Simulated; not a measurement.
# N on W (Tungsten) (100), part 3 of 4

The task, for W (Tungsten): prepare the clean (100) slab, then find where and how strongly N adsorbs.

DFT PBE+D3(BJ), scalar-relativistic, plane waves, PAW. The steps go on from the part before.

**5. Start: N, bridge (W-W)**

Input file input.yaml:

```yaml
crystal:
  lattice:
    - [4.4681931528, 0.0, 0.0]
    - [0.0, 4.4681931528, 0.0]
    - [0.0, 0.0, 25.3189793559]
  atoms:
    - { symbol: W, position: [0.0, 0.5, 0.3357165342] }
    - { symbol: W, position: [0.5, 0.0, 0.3357165342] }
    - { symbol: W, position: [0.0, 0.0, 0.3981102357] }
    - { symbol: W, position: [0.5, 0.5, 0.3981102357] }
    - { symbol: W, position: [0.0, 0.5, 0.4598529657] }
    - { symbol: W, position: [0.5, 0.0, 0.4598529657] }
    - { symbol: W, position: [0.0, 0.0, 0.5243553536] }
    - { symbol: W, position: [0.5, 0.5, 0.5243553536] }
    - { symbol: W, position: [0.0, 0.5, 0.5803592391] }
    - { symbol: W, position: [0.5, 0.0, 0.5803592391] }
    - { symbol: "N", position: [0.75, 0.25, 0.6482924672] }
basis:
  ecutwfc: 420
kpoints:
  mp_grid: { grid: [7, 7, 1] }
hamiltonian:
  xc: pbe
  dispersion: d3bj
scf:
  occupations: { method: gaussian, width: 0.1 }
output:
  forces: true
  eigenvalues: true
  write_density: true
  write_potential: true
  elf: true
  volumetric_format: npy
relax:
  adjacent_minimum: "off"
  f_tol: 0.03
  max_steps: 70
  constraints: [{ sites: [0, 1, 2, 3] }]
efield:
  axis: 3
  dipole_correction: true
```

The run is started by

```bash
dft run input.yaml --threads 2 --pin off --max-ram 5120MiB --backend cpu --events-out ev --progress --plain --runs-dir out
```

The log of the run:

```text
Warning: RAYON_NUM_THREADS=2 ignored (pool sized by the plan → 2); use --threads N
Engine: dft, x86_64-unknown-linux-gnu
Pseudopotentials: kind: paw
Pseudopotential: W, paw, valence charge 14, recommended cutoff 420 eV (normal), W.paw
Pseudopotential: N, paw, valence charge 5, recommended cutoff 420 eV (normal), N.paw
Functional definition: PBE
  parameter kappa = 0.804
  parameter beta = 0.06672455060314922
  exchange = pbe_x(kappa = kappa, mu = beta*pi^2/3)
  correlation = pbe_c(beta = beta)
Crystal: 11 atoms, lattice volume = 505.487 Å³
Basis set: ecut = 420 eV, 9941 PW (Γ), exchange–correlation on 60×60×360 points (8 copies of the dense FFT grid, shifted against one another)
Bands: 87, of which v1, the nominal top of the filled ones, is band 73 counted from 1 (72 counted from 0)
Symmetry: 4 space group operations
Space group: Cmm2 (ITA 35), of the structure as read, at distance tolerance 8.0e-5 Å
k-points: 16 of 49
Non-local potential: W, projectors of the file, l = 0: 3, l = 1: 2, l = 2: 2, l = 3: 1
Non-local potential: N, projectors of the file, l = 0: 2, l = 1: 2, l = 2: 1
PAW form: soft (Blöchl's): semilocal exchange-correlation on the pseudo side does not see the compensation charge
PAW one-centre angular grid: W, 590 points (default); XC on 64 Gauss nodes
PAW one-centre angular grid: N, 110 points (default); XC on 64 Gauss nodes
Initial density: superposition of atomic densities (neutral atoms: chi_scale 0, normalization atom), corrected by the library's trained network
Initial wavefunctions: pseudopotential atomic-orbital guess
Functional: x = pbe(κ = 0.804, μ = 0.2195149727645171), c = pbe(β = 0.06672455060314922)
SCF iter   1: F=—  HF=-104225.887686 eV  |F-HF|=—  |Δ(HF+E_count)|=         —  Δρ=7.21e-3  dr2=1.49e0  ethr=1.77e-3  p=-0.254 e·Å  D=-9.09e-2 V/Å  ΔV_dip=2.30 eV  dr2_dipole=3.32e-1  V_vac-E_F(+/−)=6.63/4.33 eV  ⟨swp⟩=9.4  Hψ=6996  notcnv=0
efield: sawtooth ramp at fractional position 0.9420 (placed from the atoms, in the widest stretch of the axis that holds none; the zero of the levels goes with the place), width 0.1000; the density the first Hamiltonian is built on has a dipole p = -0.254 e·Å; the dipole correction subtracts the counter field D = -9.09e-2 V/Å, which shifts the + side's vacuum level by +2.30 eV against the − side's; the planar-averaged density in the ramp window peaks in size at 3.2e-5 e/Å³
preconditioner: auto → LDOS  [metal: Δε(μ)=0.021 eV  Ē_g=4.595 eV  σ=0.100 eV  W_gap=0.12  n_scr=96 (ndim 8)  ℏωp=13.3 eV  f_vac=0.583  D(μ)=13.22/eV (n_scr^D=96)  β→1.0]
SCF iter   2: F=—  HF=-104225.843873 eV  |F-HF|=—  |Δ(HF+E_count)|=   4.38e-2  Δρ=4.02e-3  dr2=1.62e-1  ethr=1.03e-3  p=-0.262 e·Å  D=-9.36e-2 V/Å  ΔV_dip=2.37 eV  dr2_dipole=3.24e-3  V_vac-E_F(+/−)=6.64/4.27 eV  ⟨swp⟩=2.2  Hψ=1826  notcnv=0  defer=92
SCF iter   3: F=—  HF=-104225.834142 eV  |F-HF|=—  |Δ(HF+E_count)|=   9.73e-3  Δρ=1.49e-3  dr2=3.62e-2  ethr=1.12e-4  p=-0.270 e·Å  D=-9.67e-2 V/Å  ΔV_dip=2.45 eV  dr2_dipole=7.88e-4  V_vac-E_F(+/−)=6.70/4.26 eV  ⟨swp⟩=2.1  Hψ=1945  notcnv=0  defer=91
SCF iter   4: F=—  HF=-104225.832218 eV  |F-HF|=—  |Δ(HF+E_count)|=   1.92e-3  Δρ=3.07e-4  dr2=1.32e-3  ethr=2.50e-5  p=-0.270 e·Å  D=-9.67e-2 V/Å  ΔV_dip=2.45 eV  dr2_dipole=2.06e-4  V_vac-E_F(+/−)=6.70/4.25 eV  ⟨swp⟩=2.0  Hψ=1750  notcnv=0  defer=91
SCF iter   5: F=—  HF=-104225.832045 eV  |F-HF|=—  |Δ(HF+E_count)|=   1.73e-4  Δρ=1.39e-4  dr2=1.49e-4  ethr=9.08e-7  p=-0.270 e·Å  D=-9.67e-2 V/Å  ΔV_dip=2.45 eV  dr2_dipole=1.17e-5  V_vac-E_F(+/−)=6.69/4.25 eV  ⟨swp⟩=2.2  Hψ=1926  notcnv=0  defer=56
SCF iter   6: F=-104225.832139 eV  HF=-104225.832128 eV  |F-HF|=1.07e-5  |Δ(HF+E_count)|=   8.36e-5  Δρ=5.73e-5  dr2=2.17e-5  ethr=1.55e-8  p=-0.270 e·Å  D=-9.68e-2 V/Å  ΔV_dip=2.45 eV  dr2_dipole=3.37e-6  V_vac-E_F(+/−)=6.69/4.24 eV  ⟨swp⟩=26.3  Hψ=16747  notcnv=0
the search or the solves at the SCF's close may have found levels that the self-consistency loop had missed (the run counts none). By its estimate they hold under 1e-12 electrons; where the run keeps them, the occupations were computed again with them
SCF 1 converged in 6 iterations: F = -104225.832139 eV  dr2 = 2.17e-5
relax step   1: F+E_penalty+E_count = -104225.83213906 eV  Δ(F+E_penalty+E_count) = +0.000e0 eV  max|allowed force component| = 5.363e0 eV/Å  Δτ_max = 0.0000 Å  (6 SCF iters, dr2 threshold 2.25e-5 eV, accepted)
[... 13 lines left out ...]
relax step   2: F+E_penalty+E_count = -104228.00793820 eV  Δ(F+E_penalty+E_count) = -2.176e0 eV  max|allowed force component| = 3.617e0 eV/Å  Δτ_max = 0.1949 Å  (7 SCF iters, dr2 threshold 1.00e-4 eV, accepted)
[... 11 lines left out ...]
relax step   3: F+E_penalty+E_count = -104228.00201505 eV  Δ(F+E_penalty+E_count) = +5.923e-3 eV  max|allowed force component| = 5.749e0 eV/Å  Δτ_max = 0.1948 Å  (7 SCF iters, dr2 threshold 1.00e-4 eV, rejected (line search))
[... 14 lines left out ...]
relax step   4: F+E_penalty+E_count = -104228.55350364 eV  Δ(F+E_penalty+E_count) = -5.456e-1 eV  max|allowed force component| = 6.797e-1 eV/Å  Δτ_max = 0.0947 Å  (9 SCF iters, accepted)
[... 10 lines left out ...]
relax step   5: F+E_penalty+E_count = -104228.54783298 eV  Δ(F+E_penalty+E_count) = +5.671e-3 eV  max|allowed force component| = 3.338e-1 eV/Å  Δτ_max = 0.0768 Å  (6 SCF iters, dr2 threshold 2.89e-5 eV, rejected (line search))
[... 12 lines left out ...]
relax step   6: F+E_penalty+E_count = -104228.58067048 eV  Δ(F+E_penalty+E_count) = -2.717e-2 eV  max|allowed force component| = 2.760e-2 eV/Å  Δτ_max = 0.0296 Å  (9 SCF iters, accepted)
WARN: The input density's exchange-correlation potential varies sharply where the density is thin. Do not read a vacuum level from v_tot or v_xc, or from such a field of the output density. On a cell that repeats whose density bears no net charge and no dipole along the vacuum's axis use v_es (v_loc + v_h of the components); under efield.dipole_correction with no amplitude use v_es + v_field, which holds any external_charges[].barrier, or the levels of the report's work_function block, which leave it out; under a non-zero efield.amplitude the vacuum is tilted and has no level; on a cell that repeats and bears such a dipole with no correction it is tilted too, and efield.dipole_correction with no amplitude gives each side of its ramp a level where efield: is served; in a cell that repeats whose density bears a net charge (total_charge, or a fill off its count) it is curved and has none; of a slab under crystal.periodic whose density bears no net charge use v_es, which has a level on each side, short of where the two are joined; of another it falls or rises all the way out and has none; of a slab beside external_charges read slab_vacuum_level instead, which it has where they leave it neutral. The grid or the basis barely resolves most such structure, and the values can differ between equally converged runs; as a rule a tighter scf.convergence.dr2_threshold does not remove it. Where the density itself ripples (under the LDA too) a higher basis.ecutwfc lessens it. The files hold the spikes' plane waves up to the density's cutoff. Files: v_tot and the like, and their columns of v_z.tsv (output.write_potential); v_xc and the like, and their columns of v_comp_z.tsv (output.write_potential_components); where files of the output density stand in their place, no point of their own thin density is over the threshold below, and this is of outcome.potential() and, of a run that writes arrays (npy), the arrays of these names. Measured: with its Gaussian average of σ = 0.25 Å subtracted twice, the exchange-correlation potential is over 0.1 eV at 6 of the grid points where the equally averaged density (valence and model cores) is under 1e-3 e/Å³, and 0.115 eV at the most among them, at an averaged density of 1.2e-8 e/Å³. See output.write_potential in the manual, Limitations
SCF converged after 9 iterations
Free energy (F): -104228.580670 eV
Harris-Foulkes:  -104228.580670 eV  (|F-HF|=6.65e-9)
Internal energy: -104228.522320 eV  (E = F + TS)
E sigma→0 (E₀):  -104228.551495 eV
Entropy (-TS):   -0.058350 eV (-5.305 meV/atom)
Fermi energy:    4.066952 eV
Dipole field:    D = -0.041080 V/Å  (p = -0.114757 e·Å, saw-weighted, corrected)
Work function:   Φ+ = 5.2694 eV   Φ− = 4.2293 eV
Levels:          The Fermi level and band energies are counted from a zero that moves with the ramp; work functions are not
--- Per-component energies (eV) ---
  E_band       = -3397.657882
  E_kinetic    = 4609.011354
  E_local      = -189930.338807  (includes V_loc(G=0)·N_el)
  E_nonlocal   = 58.911208
  E_hartree    = 92791.816321
  E_xc         = -2716.217937
  E_vxc        = -2446.539543  (∫ρ·V_xc dr)
  E_paw        = -85752.170253  (= ΣΔE_a)
  E_vpaw       = -1268.465589  (= ΣTr[D̂ρ^β])
  E_aug_tail   = -0.000483  (compensation charges beyond the density's cutoff)
  E_efield     = 0.002357  (sawtooth field / dipole correction)
  E_vefield    = -3.829110  (∫n·V_field dr)
  E_ewald      = 76715.358345
  E_disp       = -4.894425  (pairwise vdW)
  E_smearing   = -0.058350  (= −TS)
  E_closure    = 0.000000  (closes the sum)
  Σ components = -104228.580670   (vs F -104228.580670, Δ=0.00e0)
--- Forces (eV/Å), atoms counted from 1 ---
  atom   1  W     -0.00798191    -0.00798191     1.50739548
  atom   2  W      0.00798191     0.00798191     1.50739548
  atom   3  W      0.09280619    -0.09280619    -1.50141069
  atom   4  W     -0.09280619     0.09280619    -1.50141069
  atom   5  W      0.00107384     0.00107384    -0.00456512
  atom   6  W     -0.00107384    -0.00107384    -0.00456512
  atom   7  W     -0.00351652     0.00351652    -0.01065684
  atom   8  W      0.00351652    -0.00351652    -0.01065684
  atom   9  W     -0.01698841    -0.01698841    -0.00462205
  atom  10  W      0.01698841     0.01698841    -0.00462205
  atom  11  N     -0.00000000     0.00000000     0.02759813
  max |Σ_I F_I| component: 1.20e-4 eV/Å
--- Band table (eV; the first three rows and the last of 16) ---
  k-point 0: bands = ["-70.1111", "-70.0667", "-69.9015", "-69.8420", "-69.8255", "-69.7906", "-69.6960", "-69.6794", "-69.6653", "-69.6500", "-34.8685", "-34.7302", "-34.6546", "-34.5728", "-34.5030", "-34.4204", "-34.4135", "-34.3902", "-34.3779", "-34.2985", "-34.2641", "-34.2359", "-34.2108", "-34.1944", "-34.1887", "-34.0675", "-34.0078", "-33.9782", "-33.9477", "-33.9064", "-33.8460", "-33.8066", "-33.8060", "-33.6952", "-33.6907", "-33.6125", "-33.5816", "-33.5654", "-33.5466", "-33.5405", "-10.1225", "-4.6662", "-2.7224", "-1.6636", "-1.4507", "-1.3218", "-1.1627", "-0.8186", "-0.4917", "-0.3690", "-0.3536", "-0.0871", "0.4795", "0.6249", "0.7078", "0.7702", "0.9730", "1.1698", "1.2523", "1.6987", "1.7672", "2.5381", "2.5637", "3.0081", "3.0766", "3.1804", "3.3442", "3.4814", "3.5629", "3.7189", "3.8009", "4.3106", "4.3937", "4.4249", "4.7578", "5.5558", "5.7141", "5.7253", "5.9312", "6.0003", "6.1030", "6.2681", "6.2695", "6.6089", "6.7829", "6.7995", "6.9000"]
[... 3 lines left out ...]
--- Relaxed structure (6 steps of the walk, 4 accepted, 0 SCFs on fresh bases) ---
  F+E_penalty+E_count = -104228.58067048 eV   max|allowed force component| = 2.760e-2 eV/Å
  atoms:
    - { symbol: W, position: [0.0, 0.5, 0.3357165342000001] }
    - { symbol: W, position: [0.5, 0.0, 0.3357165342000001] }
    - { symbol: W, position: [0.0, 0.0, 0.3981102357] }
    - { symbol: W, position: [0.5, 0.5, 0.3981102357] }
    - { symbol: W, position: [-0.0020506214206881153, 0.497949378579312, 0.46011652360155125] }
    - { symbol: W, position: [0.5020506214206881, 0.0020506214206881153, 0.46011652360155125] }
    - { symbol: W, position: [0.001260015331959562, -0.001260015331959562, 0.5230406451857377] }
    - { symbol: W, position: [0.4987399846680404, 0.5012600153319596, 0.5230406451857377] }
    - { symbol: W, position: [-0.028967659659898375, 0.4710323403401016, 0.5857331208889921] }
    - { symbol: W, position: [0.5289676596598984, 0.028967659659898375, 0.5857331208889921] }
    - { symbol: N, position: [0.75, 0.25, 0.6357182393375432] }
```

It took 3.3 min on 2 threads of Intel Xeon Platinum 8375C at 2.90GHz (Ice Lake), shared host; peak memory 1.2 GiB.

Step by step:

| step | E - E(step 1) (eV/cell) | largest force component (eV/Å) |
| --- | --- | --- |
| 1 | 0.0000 | 5.3633 |
| 2 | -2.1758 | 3.6175 |
| 3 | -2.1699 | 5.7486 |
| 4 | -2.7214 | 0.6797 |
| 5 | -2.7157 | 0.3338 |
| 6 | -2.7485 | 0.0276 |

Step 1 is the start. Steps 3, 5 were tried and not accepted.

From the log: work function 5.27 eV (top face), 4.23 eV (bottom face); dipole along +c -0.115 e·Å per cell.

Plane-averaged electrostatic potential energy of an electron across the slab, counted from the Fermi level:

(z (Å), V (eV)): (2.53, 4.23), (2.81, 4.23), (3.38, 4.23), (3.66, 4.23), (4.22, 4.23), (4.50, 4.22), (4.78, 4.22), (5.35, 4.19), (5.63, 4.16), (6.19, 3.97), (6.47, 3.75), (6.75, 3.33), (7.31, 1.13), (7.60, -1.68), (8.16, -11.89), (8.44, -14.64), (9.00, -11.06), (9.28, -9.10), (9.56, -10.99), (10.13, -15.39), (10.41, -13.60), (10.97, -10.10), (11.25, -12.82), (11.53, -15.18), (12.10, -12.05), (12.38, -9.44), (12.94, -13.66), (13.22, -15.32), (13.50, -14.02), (14.07, -9.31), (14.35, -11.59), (14.91, -14.98), (15.19, -12.01), (15.47, -7.16), (16.04, -2.00), (16.32, 0.06), (16.88, 4.37), (17.16, 4.91), (17.72, 5.21), (18.00, 5.25), (18.29, 5.26), (18.85, 5.27), (19.13, 5.27), (19.69, 5.27), (19.97, 5.27), (20.26, 5.27), (20.82, 5.27), (21.10, 5.27), (21.66, 5.27), (21.94, 5.27)

Axes a, b and c in the maps are those of this run's conventional cell (a, b, c = 6.319, 6.319, 25.319 Å).

Density in a lattice plane of the grid's cell (edges 6.32 and 25.32 Å, at 0.250 of the third edge), which holds W and N.

Ten even steps from '0' (0.00 e/Å³) to '9' (4.63 e/Å³):
```
000000
000000
000000
000000
000000
000000
000600
039193
001010
000000
078087
000000
066066
000000
000000
000000
000000
000000
000000
000000
```
Columns run along the first of these edges and rows up along the second, over one cell in 6 and 20 even steps from the bottom left corner. Atoms in the plane (fractional): W at (0.75, 0.34), W at (0.25, 0.34), W at (0.75, 0.46), W at (0.25, 0.46), W at (0.72, 0.59), W at (0.28, 0.59), N at (0.50, 0.64).

ELF in the same plane.

Ten even steps from '0' (0.00) to '9' (0.67):
```
000000
000000
000000
000000
000000
001410
109990
679997
823732
732623
699699
576567
699699
533633
211211
000000
000000
000000
000000
000000
```
Columns run along the first of these edges and rows up along the second, over one cell in 6 and 20 even steps from the bottom left corner. Atoms in the plane (fractional): W at (0.75, 0.34), W at (0.25, 0.34), W at (0.75, 0.46), W at (0.25, 0.46), W at (0.72, 0.59), W at (0.28, 0.59), N at (0.50, 0.64).

Both are smooth fields of the valence electrons: close to the nuclei they are not physical.

Maxima of ELF outside the ion cores: 0.87 beside N, off the lines to its neighbours, 0.6 Å from N; 0.61 between the atoms, 1.8 Å from W; 0.48 on the W–W line, 1.3 Å from W.

(Part 3 of 4 ends here.)
